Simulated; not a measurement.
# BeB2: energies, forces and stress near the listed structure

A set of self-consistent runs on BeB2 under further strains and shifts, swapped elements, to map its energy surface near the listed cell.

Computed with an electronic-structure code (DFT PBEsol, scalar-relativistic, plane waves, PAW, unless a step's input says otherwise).

### 1 The structure to begin with

Symmetry: P6/mmm, No. 191, hexagonal system. The conventional cell has a = 2.930 Å, b = 2.930 Å, c = 2.877 Å, α = 90.00°, β = 90.00°, γ = 120.00°. Be (site symmetry 6/mmm) has 12 B at 2.22 Å as nearest neighbours. Around B (site symmetry -6m2) lie 3 B at 1.69 Å and 6 Be at 2.22 Å.

Coordinates:

```
Be B
1.0
     2.92969    0.00000    0.00000
    -1.46485    2.53719    0.00000
     0.00000    0.00000    2.87733
Be B
1 2
Cartesian
  1.4648 2.5372 0.0000
  0.0000 1.6915 1.4387
  1.4648 0.8457 1.4387
```

The structure comes from the Materials Project (structure only).

### 2 Substitution of an element, cell strained: Be → Sr, first probe

What differs from the listed cell: Sr takes all sites of Be, and lengths are scaled by 1.225 as a first guess of the size; strain xx, yy, zz, yz, xz, xy = +2.5, +2.5, +8.5, +0.0, +0.0, +0.0 %.

The input, input.yaml:

```yaml
crystal:
  lattice:
    - [3.6799922285, 0.0, 0.0]
    - [-1.8399961142, 3.1869667556, 0.0]
    - [0.0, 0.0, 3.8257125287]
  atoms:
    - { symbol: Sr, position: [0.0, 0.0, 0.0] }
    - { symbol: B, position: [0.33333333, 0.66666667, 0.5] }
    - { symbol: B, position: [0.66666667, 0.33333333, 0.5] }
basis:
  ecutwfc: 420
kpoints:
  mp_grid: { grid: [6, 6, 6] }
hamiltonian:
  xc: pbesol
scf:
  occupations: { method: gaussian, width: 0.1 }
output:
  forces: true
  stress: true
  eigenvalues: true
```

The program printed:

```text
Warning: RAYON_NUM_THREADS=1 ignored (pool sized by the plan → 1); use --threads N
Engine: dft, aarch64-unknown-linux-gnu
Pseudopotentials: kind: paw
Pseudopotential: Sr, paw, valence charge 10, recommended cutoff 420 eV (normal), Sr.paw
Pseudopotential: B, paw, valence charge 3, recommended cutoff 420 eV (normal), B.paw
Functional definition: PBEsol
  exchange = pbesol_x
  correlation = pbesol_c
Crystal: 3 atoms, lattice volume = 44.868 Å³
Basis set: ecut = 420 eV, 877 PW (Γ), exchange–correlation on 50×50×54 points (8 copies of the dense FFT grid, shifted against one another)
Bands: 12, of which v1, the nominal top of the filled ones, is band 8 counted from 1 (7 counted from 0)
Symmetry: 24 space group operations
Space group: P6/mmm (ITA 191), of the structure as read, at distance tolerance 3.6e-5 Å
k-points: 28 of 216
Non-local potential: Sr, projectors of the file, l = 0: 3, l = 1: 2, l = 2: 2
Non-local potential: B, projectors of the file, l = 0: 2, l = 1: 2, l = 2: 1
PAW form: soft (Blöchl's): semilocal exchange-correlation on the pseudo side does not see the compensation charge
PAW frozen core: Sr, regenerated for the run's functional, and the local potential with it (the file was generated under x = pbe(κ = 0.804, μ = 0.2195149727645171), c = pbe(β = 0.06672455060314922))
PAW frozen core: B, regenerated for the run's functional, and the local potential with it (the file was generated under x = pbe(κ = 0.804, μ = 0.2195149727645171), c = pbe(β = 0.06672455060314922))
PAW one-centre angular grid: Sr, 110 points (default); XC on 64 Gauss nodes
PAW one-centre angular grid: B, 110 points (default); XC on 64 Gauss nodes
Initial density: superposition of atomic densities (neutral atoms: chi_scale 0, normalization atom), corrected by the library's trained network
Initial wavefunctions: pseudopotential atomic-orbital guess
Functional: x = pbesol(κ = 0.804, μ = 0.12345679012345678), c = pbesol(β = 0.046)
SCF iter   1: F=—  HF=-3796.186917 eV  |F-HF|=—  |Δ(HF+E_count)|=         —  Δρ=3.88e-3  dr2=6.64e-3  ethr=1.77e-3  ⟨swp⟩=6.8  Hψ=2524  notcnv=0
preconditioner: auto → none  [metal: Δε(μ)=0.042 eV  Ē_g=12.893 eV  σ=0.100 eV  W_gap=0.23  n_scr=8 (ndim 8)  ℏωp=20.7 eV  f_vac=0.000  D(μ)=1.35/eV (n_scr^D=8)  sad-step TF]
SCF iter   2: F=—  HF=-3796.186361 eV  |F-HF|=—  |Δ(HF+E_count)|=   5.56e-4  Δρ=2.44e-3  dr2=3.17e-3  ethr=4.15e-5  ⟨swp⟩=2.1  Hψ=685  notcnv=0
SCF iter   3: F=—  HF=-3796.185628 eV  |F-HF|=—  |Δ(HF+E_count)|=   7.32e-4  Δρ=5.61e-4  dr2=3.07e-4  ethr=1.98e-5  ⟨swp⟩=2.0  Hψ=447  notcnv=0
SCF iter   4: F=—  HF=-3796.185524 eV  |F-HF|=—  |Δ(HF+E_count)|=   1.05e-4  Δρ=1.29e-4  dr2=7.91e-6  ethr=1.92e-6  ⟨swp⟩=2.0  Hψ=448  notcnv=0
SCF iter   5: F=—  HF=-3796.185513 eV  |F-HF|=—  |Δ(HF+E_count)|=   1.08e-5  Δρ=3.08e-5  dr2=2.65e-7  ethr=4.94e-8  ⟨swp⟩=2.1  Hψ=527  notcnv=0
SCF iter   6: F=-3796.185513 eV  HF=-3796.185513 eV  |F-HF|=8.74e-9  |Δ(HF+E_count)|=   3.52e-8  Δρ=6.32e-6  dr2=1.35e-8  ethr=6.25e-10  ⟨swp⟩=6.8  Hψ=1843  notcnv=0
SCF 1 converged in 6 iterations: F = -3796.185513 eV  dr2 = 1.35e-8
SCF converged after 6 iterations
Free energy (F): -3796.185513 eV
Harris-Foulkes:  -3796.185513 eV  (|F-HF|=8.74e-9)
Internal energy: -3796.178763 eV  (E = F + TS)
E sigma→0 (E₀):  -3796.182138 eV
Entropy (-TS):   -0.006750 eV (-2.250 meV/atom)
Fermi energy:    8.693065 eV
--- Per-component energies (eV) ---
  E_band       = -49.489777
  E_kinetic    = 333.987750
  E_local      = -590.842572  (includes V_loc(G=0)·N_el)
  E_nonlocal   = 227.223974
  E_hartree    = 130.682243
  E_xc         = -233.226410
  E_vxc        = -234.726356  (∫ρ·V_xc dr)
  E_paw        = -2794.914844  (= ΣΔE_a)
  E_vpaw       = -46.498867  (= ΣTr[D̂ρ^β])
  E_aug_tail   = -0.000006  (compensation charges beyond the density's cutoff)
  E_ewald      = -869.252668
  E_core_change = 0.163769  (= ΣΔE_core)
  E_smearing   = -0.006750  (= −TS)
  E_closure    = -0.000000  (closes the sum)
  Σ components = -3796.185513   (vs F -3796.185513, Δ=0.00e0)
--- Forces (eV/Å), atoms counted from 1 ---
  atom   1  Sr     0.00000000     0.00000000     0.00000000
  atom   2  B     -0.00000000     0.00000000     0.00000000
  atom   3  B      0.00000000    -0.00000000     0.00000000
  max |Σ_I F_I| component: 3.70e-17 eV/Å
--- Stress (GPa, compression-positive) ---
      -17.994339      -0.000000       0.000000
        0.000000     -17.994339       0.000000
        0.000000       0.000000      16.796739
  P = ⅓ Tr σ = -6.3973 GPa (-63.973 kbar)
--- Band table (eV; the first three rows and the last of 28) ---
  k-point 0: bands = ["-24.8319", "-6.9351", "-6.7112", "-6.7112", "-0.4714", "8.0698", "8.0698", "8.7139", "10.0584", "11.1474", "13.8489", "13.8489"]
  k-point 1: bands = ["-24.8246", "-7.1164", "-6.6994", "-6.6994", "-0.0810", "7.4166", "8.2311", "8.2311", "11.3009", "11.4367", "12.8560", "12.8560"]
  k-point 2: bands = ["-24.8100", "-7.4428", "-6.6756", "-6.6756", "0.7919", "5.8360", "8.6185", "8.6185", "11.7318", "11.8055", "11.8055", "13.5174"]
  k-point 27: bands = ["-24.7157", "-7.2101", "-7.2101", "-7.1980", "2.6244", "2.6244", "6.7415", "8.5825", "8.5825", "15.1051", "15.1051", "16.0625"]
```

It took 0.94 s on 1 thread of an Arm CPU, shared host; peak memory 0.27 GiB.

### 3 Substitution of an element, cell strained: Be → Sr

input.yaml: that of step 2 with these lines changed.

```diff
@@ -12,3 +12,3 @@
 kpoints:
-  mp_grid: { grid: [6, 6, 6] }
+  mp_grid: { grid: [15, 15, 12] }
 hamiltonian:
@@ -21 +21,2 @@
   eigenvalues: true
+  populations: true
```

The program printed:

```text
Warning: RAYON_NUM_THREADS=1 ignored (pool sized by the plan → 1); use --threads N
[... 7 set-up lines as earlier in the session ...]
Crystal: 3 atoms, lattice volume = 44.868 Å³
Basis set: ecut = 420 eV, 877 PW (Γ), exchange–correlation on 50×50×54 points (8 copies of the dense FFT grid, shifted against one another)
Bands: 12, of which v1, the nominal top of the filled ones, is band 8 counted from 1 (7 counted from 0)
[... 2 set-up lines as earlier in the session ...]
k-points: 189 of 2700
[... 10 set-up lines as earlier in the session ...]
SCF iter   1: F=—  HF=-3796.187652 eV  |F-HF|=—  |Δ(HF+E_count)|=         —  Δρ=4.04e-3  dr2=7.22e-3  ethr=1.77e-3  ⟨swp⟩=6.8  Hψ=17285  notcnv=0
preconditioner: auto → none  [metal: Δε(μ)=0.024 eV  Ē_g=12.892 eV  σ=0.100 eV  W_gap=0.13  n_scr=8 (ndim 8)  ℏωp=20.7 eV  f_vac=0.000  D(μ)=1.54/eV (n_scr^D=8)  sad-step TF]
SCF iter   2: F=—  HF=-3796.187093 eV  |F-HF|=—  |Δ(HF+E_count)|=   5.58e-4  Δρ=2.52e-3  dr2=3.39e-3  ethr=4.51e-5  ⟨swp⟩=2.2  Hψ=4587  notcnv=0
SCF iter   3: F=—  HF=-3796.186299 eV  |F-HF|=—  |Δ(HF+E_count)|=   7.94e-4  Δρ=5.88e-4  dr2=3.57e-4  ethr=2.12e-5  ⟨swp⟩=2.0  Hψ=3030  notcnv=0
SCF iter   4: F=—  HF=-3796.186175 eV  |F-HF|=—  |Δ(HF+E_count)|=   1.25e-4  Δρ=1.43e-4  dr2=1.20e-5  ethr=2.23e-6  ⟨swp⟩=2.0  Hψ=3054  notcnv=0
SCF iter   5: F=—  HF=-3796.186167 eV  |F-HF|=—  |Δ(HF+E_count)|=   7.38e-6  Δρ=3.33e-5  dr2=5.19e-7  ethr=7.52e-8  ⟨swp⟩=2.2  Hψ=3567  notcnv=0
SCF iter   6: F=-3796.186167 eV  HF=-3796.186167 eV  |F-HF|=7.64e-9  |Δ(HF+E_count)|=   3.91e-8  Δρ=5.77e-6  dr2=1.25e-8  ethr=6.25e-10  ⟨swp⟩=6.9  Hψ=12947  notcnv=0
SCF 1 converged in 6 iterations: F = -3796.186167 eV  dr2 = 1.25e-8
SCF converged after 6 iterations
Free energy (F): -3796.186167 eV
Harris-Foulkes:  -3796.186167 eV  (|F-HF|=7.64e-9)
Internal energy: -3796.178381 eV  (E = F + TS)
E sigma→0 (E₀):  -3796.182274 eV
Entropy (-TS):   -0.007787 eV (-2.596 meV/atom)
Fermi energy:    8.675434 eV
--- Per-component energies (eV) ---
  E_band       = -49.496211
  E_kinetic    = 333.957393
  E_local      = -590.830090  (includes V_loc(G=0)·N_el)
  E_nonlocal   = 227.251537
  E_hartree    = 130.675640
  E_xc         = -233.228709
  E_vxc        = -234.729257  (∫ρ·V_xc dr)
  E_paw        = -2794.915246  (= ΣΔE_a)
  E_vpaw       = -46.499051  (= ΣTr[D̂ρ^β])
  E_aug_tail   = -0.000006  (compensation charges beyond the density's cutoff)
  E_ewald      = -869.252668
  E_core_change = 0.163769  (= ΣΔE_core)
  E_smearing   = -0.007787  (= −TS)
  E_closure    = -0.000000  (closes the sum)
  Σ components = -3796.186167   (vs F -3796.186167, Δ=0.00e0)
--- Forces (eV/Å), atoms counted from 1 ---
  atom   1  Sr     0.00000000     0.00000000     0.00000000
  atom   2  B     -0.00000000     0.00000000     0.00000000
  atom   3  B      0.00000000    -0.00000000     0.00000000
  max |Σ_I F_I| component: 3.70e-17 eV/Å
--- Stress (GPa, compression-positive) ---
      -17.777856      -0.000000       0.000000
       -0.000000     -17.777856       0.000000
        0.000000       0.000000      16.468840
  P = ⅓ Tr σ = -6.3623 GPa (-63.623 kbar)
--- Band table (eV; the first three rows and the last of 189) ---
  k-point 0: bands = ["-24.8364", "-6.9370", "-6.7163", "-6.7163", "-0.4674", "8.0740", "8.0740", "8.7143", "10.0554", "11.1489", "13.8554", "13.8554"]
  k-point 1: bands = ["-24.8344", "-6.9869", "-6.7132", "-6.7132", "-0.3643", "8.1156", "8.1156", "8.2346", "10.5495", "11.1876", "13.5020", "13.5020"]
  k-point 2: bands = ["-24.8291", "-7.1180", "-6.7045", "-6.7045", "-0.0772", "7.4155", "8.2355", "8.2355", "11.3024", "11.4354", "12.8607", "12.8607"]
  k-point 188: bands = ["-24.7201", "-7.2153", "-7.2153", "-7.1994", "2.6290", "2.6290", "6.7476", "8.5801", "8.5801", "15.1094", "15.1094", "16.0589"]
--- Löwdin populations: 3 sites ---
  site symbol       q [e]
     0     Sr      8.2605
     1      B      3.7581
     2      B      3.7581
  spilling = 0.013955 (of n_electrons = 16.000000)
```

Wall time 5.8 s (1 thread of an Arm CPU, shared host); peak memory 0.35 GiB.

By site:

```tsv
atom	Löwdin electrons
Sr1	8.26
B2	3.76
B3	3.76
```

The Löwdin counts miss 0.22 of the 16 electrons, which the atomic orbitals do not span, so they are no charges.

[end of part 1 of 2]
